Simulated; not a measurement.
# CuNH₂+ (doublet): PBE, r2SCAN, PBE0, B3LYP, wB97M-V, B2PLYP, RPA-PBE over vertical gaps between states, def2-SVP

Aim: run CuNH₂+ (doublet) with these functionals over vertical gaps between states, and hold them against the top wave-function level at the same points.

The runs use an electronic-structure code, Gaussian basis; def2-SVP, all electrons in the functionals, frozen cores in the correlation of double hybrids and RPA.

The runs, in order: PBE, r2SCAN, PBE0, B3LYP, wB97M-V, B2PLYP, RPA-PBE, at charge 1, doublet; charge 1, quartet.

4 further runs of the same task are left out: 2 for a known fault of the program, 2 set aside as unsound or not needed.

### 1 The system

The geometry is a PBE0/def2-TZVP stationary point (not a proven minimum).

4 atoms, charge 1, spin multiplicity 2.

Atoms are counted from 1 here; the program's logs count them from 0.

Bond lengths: Cu1–N2 1.855 Å, N2–H3 1.021 Å, N2–H4 1.021 Å. Angles: Cu1–N2–H3 125.3°, Cu1–N2–H4 125.3°, H3–N2–H4 109.4°.

No dispersion term is added; wB97M-V holds VV10 nonlocal correlation. B3LYP takes the VWN-RPA correlation.

The geometry shown and the zero of energy belong to the point charge 1, doublet. The yardstick, UCCSD(T), and other wave-function levels (R restricted, U unrestricted, valence and pair active spaces) come from earlier runs.

### 2 PBE, charge 1, doublet

File in.yaml:

```yaml
crystal:
  periodic: [false, false, false]
  atoms:
    - {symbol: Cu, position_ang: [0.000000, 0.000000, 0.388426]}
    - {symbol: N, position_ang: [0.000000, 0.000000, -1.466278]}
    - {symbol: H, position_ang: [0.000000, 0.832754, -2.056279]}
    - {symbol: H, position_ang: [0.000000, -0.832754, -2.056279]}
basis:
  gaussian: {orbitals: def2-SVP}
total_charge: 1
magnetization: {spin_polarized: true, initial_magnetization: 1}
hamiltonian: {xc: {name: PBE}}
output: {orbitals: {seedname: orbitals}}
```

Launch:

```bash
$ dft run in.yaml --threads 1 --pin off --events-out ev --progress --plain --max-ram 4096MiB --backend cpu
```

Output:

```text
Functional definition: PBE
  name "PBE"
  cite "Perdew, Burke & Ernzerhof, Phys. Rev. Lett. 77, 3865 (1996) doi:10.1103/PhysRevLett.77.3865"
  parent pbe
  parameter kappa = 0.804
  parameter beta = 0.06672455060314922
  exchange = pbe_x(kappa = kappa, mu = beta*pi^2/3)
  correlation = pbe_c(beta = beta)
672 factors; their error is unknown
mean field evaluation 1: about -46116.9180 eV, gradient 7.9e1 eV
mean field evaluation 2: about -45356.6101 eV, gradient 1.5e2 eV
mean field evaluation 4: about -46062.2189 eV, gradient 1.2e2 eV
mean field evaluation 8: about -46138.7834 eV, gradient 2.4e-1 eV
mean field evaluation 16: about -46129.9274 eV, gradient 3.7e1 eV
mean field evaluation 32: about -46136.7329 eV, gradient 8.5e-4 eV
mean field evaluation 64: about -46138.7023 eV, gradient 1.4e0 eV
mean field -46138.78373180 eV, -1695.5690281526 hartree, gradient 4.4e-5 eV, S^2 0.753566; 10 other end points of the search recorded, 0 dependent functions left out
reference -46138.78380929 eV, -1695.5690310004 hartree; 19, 18 occupied and 36, 37 virtual orbitals, 672 factors
Total energy: -46138.78380929 eV, -1695.5690310004 hartree
```

It took 9 s on 1 thread of AMD EPYC 7R13, shared host.

From the report: ⟨S²⟩ of the determinant 0.754 (pure doublet: 0.75).

### 3 PBE, charge 1, quartet

Edit in.yaml of step 2 so:

```diff
@@ -10,3 +10,3 @@
 total_charge: 1
-magnetization: {spin_polarized: true, initial_magnetization: 1}
+magnetization: {spin_polarized: true, initial_magnetization: 3}
 hamiltonian: {xc: {name: PBE}}
```

The command is unchanged.

Output (excerpt; [...] marks lines left out):

```text
Functional definition: PBE
  name "PBE"
  cite "Perdew, Burke & Ernzerhof, Phys. Rev. Lett. 77, 3865 (1996) doi:10.1103/PhysRevLett.77.3865"
  parent pbe
[...]
672 factors; their error is unknown
[...]
mean field -46135.06772611 eV, -1695.4324674624 hartree, gradient 1.4e-5 eV, S^2 3.753338; 11 other end points of the search recorded, 0 dependent functions left out
reference -46135.06778625 eV, -1695.4324696725 hartree; 20, 17 occupied and 35, 38 virtual orbitals, 672 factors
Total energy: -46135.06778625 eV, -1695.4324696725 hartree
```

Run time: 15 s. Hardware: 1 thread of AMD EPYC 7R13, shared host.

From the report: ⟨S²⟩ of the determinant 3.753 (pure quartet: 3.75).

From charge 1, doublet: +85.7 kcal/mol.

### 4 r2SCAN, charge 1, doublet

Edit in.yaml of step 3 so:

```diff
@@ -10,4 +10,4 @@
 total_charge: 1
-magnetization: {spin_polarized: true, initial_magnetization: 3}
-hamiltonian: {xc: {name: PBE}}
-output: {orbitals: {seedname: orbitals}}
+magnetization: {spin_polarized: true, initial_magnetization: 1}
+hamiltonian: {xc: {name: r2SCAN}}
+output: {forces: true}
```

The command is unchanged.

Output (excerpt; [...] marks lines left out):

```text
Functional definition: r2SCAN
  name "r2SCAN"
  cite "Furness, Kaplan, Ning, Perdew & Sun, J. Phys. Chem. Lett. 11, 8208 (2020) doi:10.1021/acs.jpclett.0c02405"
  cite "Furness, Kaplan, Ning, Perdew & Sun, J. Phys. Chem. Lett. 11, 9248 (2020) doi:10.1021/acs.jpclett.0c03077"
  parent r2scan
[...]
672 factors; their error is unknown
[...]
mean field -46146.26175473 eV, -1695.8438404268 hartree, gradient 1.3e-5 eV, S^2 0.756838; 3 other end points of the search recorded, 0 dependent functions left out
[...]
reference -46146.26179234 eV, -1695.8438418089 hartree; 19, 18 occupied and 36, 37 virtual orbitals, 672 factors
Total energy: -46146.26179234 eV, -1695.8438418089 hartree
Atom 0 at     0.000000     0.000000     0.388426 Å, force    -0.000000    -0.000000    -0.440749 eV/Å
Atom 1 at     0.000000     0.000000    -1.466278 Å, force    -0.000000     0.000000     0.879320 eV/Å
Atom 2 at     0.000000     0.832754    -2.056279 Å, force     0.000000     0.253726    -0.219286 eV/Å
Atom 3 at     0.000000    -0.832754    -2.056279 Å, force     0.000000    -0.253726    -0.219286 eV/Å
Dipole moment:    -0.000000    -0.000000    -0.088989 e Å
```

It took 7.5 s on 1 thread of AMD EPYC 7R13, shared host.

From the report: ⟨S²⟩ of the determinant 0.757 (pure doublet: 0.75).

### 5 r2SCAN, charge 1, quartet

Edit in.yaml of step 4 so:

```diff
@@ -10,3 +10,3 @@
 total_charge: 1
-magnetization: {spin_polarized: true, initial_magnetization: 1}
+magnetization: {spin_polarized: true, initial_magnetization: 3}
 hamiltonian: {xc: {name: r2SCAN}}
```

Launched as before.

Output (excerpt; [...] marks lines left out):

```text
Functional definition: r2SCAN
  name "r2SCAN"
  cite "Furness, Kaplan, Ning, Perdew & Sun, J. Phys. Chem. Lett. 11, 8208 (2020) doi:10.1021/acs.jpclett.0c02405"
  cite "Furness, Kaplan, Ning, Perdew & Sun, J. Phys. Chem. Lett. 11, 9248 (2020) doi:10.1021/acs.jpclett.0c03077"
  parent r2scan
[...]
672 factors; their error is unknown
[...]
mean field -46142.90893941 eV, -1695.7206267364 hartree, gradient 1.6e-5 eV, S^2 3.756432; 8 other end points of the search recorded, 0 dependent functions left out
[...]
reference -46142.90897437 eV, -1695.7206280211 hartree; 20, 17 occupied and 35, 38 virtual orbitals, 672 factors
Total energy: -46142.90897437 eV, -1695.7206280211 hartree
Atom 0 at     0.000000     0.000000     0.388426 Å, force     0.000000    -0.000000     1.579894 eV/Å
Atom 1 at     0.000000     0.000000    -1.466278 Å, force     0.000000     0.000000    -1.025807 eV/Å
Atom 2 at     0.000000     0.832754    -2.056279 Å, force    -0.000000     0.692890    -0.277044 eV/Å
Atom 3 at     0.000000    -0.832754    -2.056279 Å, force    -0.000000    -0.692890    -0.277044 eV/Å
Dipole moment:    -0.000000    -0.000000    -0.929927 e Å
```

It took 15 s on 1 thread of AMD EPYC 7R13, shared host.

From the report: ⟨S²⟩ of the determinant 3.756 (pure quartet: 3.75).

From charge 1, doublet: +77.3 kcal/mol.

### 6 PBE0, charge 1, doublet

Edit in.yaml of step 5 so:

```diff
@@ -10,4 +10,4 @@
 total_charge: 1
-magnetization: {spin_polarized: true, initial_magnetization: 3}
-hamiltonian: {xc: {name: r2SCAN}}
-output: {forces: true}
+magnetization: {spin_polarized: true, initial_magnetization: 1}
+hamiltonian: {xc: {name: PBE0}}
+output: {forces: true, orbitals: {seedname: orbitals}}
```

Same command.

Output (excerpt; [...] marks lines left out):

```text
Functional definition: PBE0
  name "PBE0"
  cite "Adamo & Barone, J. Chem. Phys. 110, 6158 (1999) doi:10.1063/1.478522"
  cite "Perdew, Burke & Ernzerhof, Phys. Rev. Lett. 77, 3865 (1996) doi:10.1103/PhysRevLett.77.3865"
  parent pbe
[...]
594 factors; integrals over basis functions are off by at most 8.5e-4 eV
[...]
mean field -46139.10614439 eV, -1695.5808765967 hartree, gradient 6.1e-5 eV, S^2 0.755801; 0 other end points of the search recorded, 0 dependent functions left out
[...]
reference -46139.10618519 eV, -1695.5808780962 hartree; 19, 18 occupied and 36, 37 virtual orbitals, 594 factors
Total energy: -46139.10618519 eV, -1695.5808780962 hartree
Atom 0 at     0.000000     0.000000     0.388426 Å, force    -0.000000    -0.000000     0.051716 eV/Å
Atom 1 at     0.000000     0.000000    -1.466278 Å, force    -0.000000    -0.000000     0.398653 eV/Å
Atom 2 at     0.000000     0.832754    -2.056279 Å, force     0.000000     0.221301    -0.225185 eV/Å
Atom 3 at     0.000000    -0.832754    -2.056279 Å, force     0.000000    -0.221301    -0.225185 eV/Å
Dipole moment:    -0.000000     0.000000    -0.148410 e Å
```

It took 2.1 s on 1 thread of AMD EPYC 7R13, shared host.

From the report: ⟨S²⟩ of the determinant 0.756 (pure doublet: 0.75).

### 7 PBE0, charge 1, quartet

Edit in.yaml of step 6 so:

```diff
@@ -10,3 +10,3 @@
 total_charge: 1
-magnetization: {spin_polarized: true, initial_magnetization: 1}
+magnetization: {spin_polarized: true, initial_magnetization: 3}
 hamiltonian: {xc: {name: PBE0}}
```

Launched as before.

Output (excerpt; [...] marks lines left out):

```text
Functional definition: PBE0
  name "PBE0"
  cite "Adamo & Barone, J. Chem. Phys. 110, 6158 (1999) doi:10.1063/1.478522"
  cite "Perdew, Burke & Ernzerhof, Phys. Rev. Lett. 77, 3865 (1996) doi:10.1103/PhysRevLett.77.3865"
  parent pbe
[...]
594 factors; integrals over basis functions are off by at most 8.5e-4 eV
[...]
mean field -46135.72082149 eV, -1695.4564682750 hartree, gradient 4.4e-5 eV, S^2 3.754629; 4 other end points of the search recorded, 0 dependent functions left out
[...]
reference -46135.72086546 eV, -1695.4564698908 hartree; 20, 17 occupied and 35, 38 virtual orbitals, 594 factors
Total energy: -46135.72086546 eV, -1695.4564698908 hartree
Atom 0 at     0.000000     0.000000     0.388426 Å, force     0.000000     0.000000     1.947021 eV/Å
Atom 1 at     0.000000     0.000000    -1.466278 Å, force    -0.000000    -0.000000    -1.371922 eV/Å
Atom 2 at     0.000000     0.832754    -2.056279 Å, force     0.000000     0.582259    -0.287549 eV/Å
Atom 3 at     0.000000    -0.832754    -2.056279 Å, force     0.000000    -0.582259    -0.287549 eV/Å
Dipole moment:    -0.000000     0.000000    -0.889932 e Å
```

It took 4 s on 1 thread of AMD EPYC 7R13, shared host.

From the report: ⟨S²⟩ of the determinant 3.755 (pure quartet: 3.75).

From charge 1, doublet: +78.1 kcal/mol.

### 8 B3LYP, charge 1, doublet

Edit in.yaml of step 7 so:

```diff
@@ -10,4 +10,3 @@
 total_charge: 1
-magnetization: {spin_polarized: true, initial_magnetization: 3}
-hamiltonian: {xc: {name: PBE0}}
-output: {forces: true, orbitals: {seedname: orbitals}}
+magnetization: {spin_polarized: true, initial_magnetization: 1}
+hamiltonian: {xc: {name: B3LYP}}
```

Launched as before.

Output (excerpt; [...] marks lines left out):

```text
Functional definition: B3LYP
  name "B3LYP"
  cite "Stephens, Devlin, Chabalowski & Frisch, J. Phys. Chem. 98, 11623 (1994) doi:10.1021/j100096a001"
  cite "Becke, Phys. Rev. A 38, 3098 (1988) doi:10.1103/PhysRevA.38.3098"
  cite "Lee, Yang & Parr, Phys. Rev. B 37, 785 (1988) doi:10.1103/PhysRevB.37.785"
  cite "Vosko, Wilk & Nusair, Can. J. Phys. 58, 1200 (1980) doi:10.1139/p80-159"
[...]
594 factors; integrals over basis functions are off by at most 8.5e-4 eV
[...]
mean field -46148.72810266 eV, -1695.9344770412 hartree, gradient 5.6e-5 eV, S^2 0.755253; 1 other end points of the search recorded, 0 dependent functions left out
reference -46148.72833504 eV, -1695.9344855811 hartree; 19, 18 occupied and 36, 37 virtual orbitals, 594 factors
Total energy: -46148.72833504 eV, -1695.9344855811 hartree
```

Run time: 2.5 s. Hardware: 1 thread of AMD EPYC 7R13, shared host.

From the report: ⟨S²⟩ of the determinant 0.755 (pure doublet: 0.75).

### 9 B3LYP, charge 1, quartet

Edit in.yaml of step 8 so:

```diff
@@ -10,3 +10,3 @@
 total_charge: 1
-magnetization: {spin_polarized: true, initial_magnetization: 1}
+magnetization: {spin_polarized: true, initial_magnetization: 3}
 hamiltonian: {xc: {name: B3LYP}}
```

Same command.

Output (excerpt; [...] marks lines left out):

```text
Functional definition: B3LYP
  name "B3LYP"
  cite "Stephens, Devlin, Chabalowski & Frisch, J. Phys. Chem. 98, 11623 (1994) doi:10.1021/j100096a001"
  cite "Becke, Phys. Rev. A 38, 3098 (1988) doi:10.1103/PhysRevA.38.3098"
  cite "Lee, Yang & Parr, Phys. Rev. B 37, 785 (1988) doi:10.1103/PhysRevB.37.785"
  cite "Vosko, Wilk & Nusair, Can. J. Phys. 58, 1200 (1980) doi:10.1139/p80-159"
[...]
594 factors; integrals over basis functions are off by at most 8.5e-4 eV
[...]
mean field -46145.24463298 eV, -1695.8064618917 hartree, gradient 2.9e-5 eV, S^2 3.754154; 4 other end points of the search recorded, 0 dependent functions left out
reference -46145.24487028 eV, -1695.8064706124 hartree; 20, 17 occupied and 35, 38 virtual orbitals, 594 factors
Total energy: -46145.24487028 eV, -1695.8064706124 hartree
```

Run time: 4.2 s. Hardware: 1 thread of AMD EPYC 7R13, shared host.

From the report: ⟨S²⟩ of the determinant 3.754 (pure quartet: 3.75).

From charge 1, doublet: +80.3 kcal/mol.

(Part 1 of 2 ends here.)
